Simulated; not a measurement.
# SnGeSe2: from a guess to a relaxed structure, part 4 of 4

Aim: relax a trial structure of SnGeSe2 and see where it ends.

DFT PBE, scalar-relativistic, plane waves, PAW. Earlier steps stand in the parts before.

## (5) The same system, input altered

Contents of input.yaml:

```yaml
crystal:
  lattice:
    - [3.8553011371, 0.0, 0.0]
    - [-1.9276505685, 3.3387887239, 0.0]
    - [0.0, 0.0, 8.8103084637]
  atoms:
    - { symbol: Sn, position: [0.6666666667, 0.3333333333, 0.5] }
    - { symbol: Ge, position: [0.3333333333, 0.6666666667, 0.0] }
    - { symbol: Se, position: [0.3333333333, 0.6666666667, 0.7051243703] }
    - { symbol: Se, position: [0.3333333333, 0.6666666667, 0.2948756297] }
basis:
  ecutwfc: 420
  ecutrho_ratio: 1
kpoints:
  mp_grid: { grid: [12, 12, 6] }
hamiltonian:
  xc: pbe
scf:
  occupations: { method: gaussian, width: 0.1 }
  max_iter: 50
output:
  forces: true
  eigenvalues: true
  stress: true
```

Run with:

```sh
> dft run input.yaml --threads 1 --pin off --max-ram 2560MiB --backend cpu --events-out ev --progress --plain --runs-dir out
```

The program printed, shortened:

```text
Warning: basis.ecutrho_ratio = 1 (ecutrho = 420 eV) is below the records' recommended 1680 eV
settings of this run that can trade accuracy for cost: basis.ecutrho_ratio < 4. Do not mix this run's numbers with those of runs without the same settings; the input reference describes each key
Warning: RAYON_NUM_THREADS=1 ignored (pool sized by the plan → 1); use --threads N
[...]
Pseudopotentials: kind: paw
Pseudopotential: Sn, paw, valence charge 14, recommended cutoff 420 eV (normal), Sn.paw
[...]
  atom   3  Se    -0.00000000    -0.00000000    -0.46265961
  atom   4  Se     0.00000000    -0.00000000     0.46265961
[...]
--- Stress (GPa, compression-positive) ---
       18.355244      -0.000000       0.000000
       -0.000000      18.355244       0.000000
        0.000000       0.000000      21.663396
  P = ⅓ Tr σ = 19.4580 GPa (194.580 kbar)
--- Band table (eV; the first three rows and the last of 76) ---
[...]
settings of this run that can trade accuracy for cost: basis.ecutrho_ratio < 4. Do not mix this run's numbers with those of runs without the same settings; the input reference describes each key
```

Wall time 61 s (1 thread of Intel Xeon at 2.50GHz (Skylake/Cascade Lake), shared host); peak memory 0.5 GiB.

## (6) Can this result be trusted?

The run converged and reported no error, with warnings (cutoff below recommended). It gives a pressure of 19 GPa, far from the sound run.

The suspect setting: basis.ecutrho_ratio is 1. The grid or cutoff for the density and potential is too coarse for the wavefunction basis: a density holds Fourier components up to twice the waves' wavevector.

The way back: delete basis.ecutrho_ratio (the default then holds).

| run | ending | energy change | pressure (GPa) | gap (eV) | force (eV/Å) | cycles | time |
| --- | --- | --- | --- | --- | --- | --- | --- |
| step 4 | converged | 0 | 0.0 | 0.00 | 0.00 | - | 7.9 min |
| altered | converged | -1.03 eV/atom | 19.5 | 0.00 | 0.46 | 7 | 61 s |

Changing the numerical grids moves the energy by -1.03 eV/atom, and the pressure goes from 0.0 to 19.5 GPa and the largest force goes from 0.00 to 0.46 eV/Å. The log warns that the cutoff is under what these potentials recommend, so the shift holds truncation error.

## (7) What came out

The summary covers parts 1 to 4. Changes of volume or cell count from the first structure of part 1.

| quantity | value |
| --- | --- |
| symmetry at the end (tolerance 0.05 Å) | space group P-6m2 (No. 187) |
| conventional cell | a = 3.855 Å, b = 3.855 Å, c = 8.810 Å, α = 90.00°, β = 90.00°, γ = 120.00° |
| volume | 28.35 Å³/atom |
| energy over the elements, grey Sn | +0.07 eV/atom |
| gap on the mesh | none (metal) |

In words: The space group P-6m2 (No. 187) is kept, and the volume per atom grows by 12.5 % from the first guess. The formation energy is positive, so the separate elements lie lower. No finished test with a distortion of lower symmetry is shown, so the end may be a saddle point.
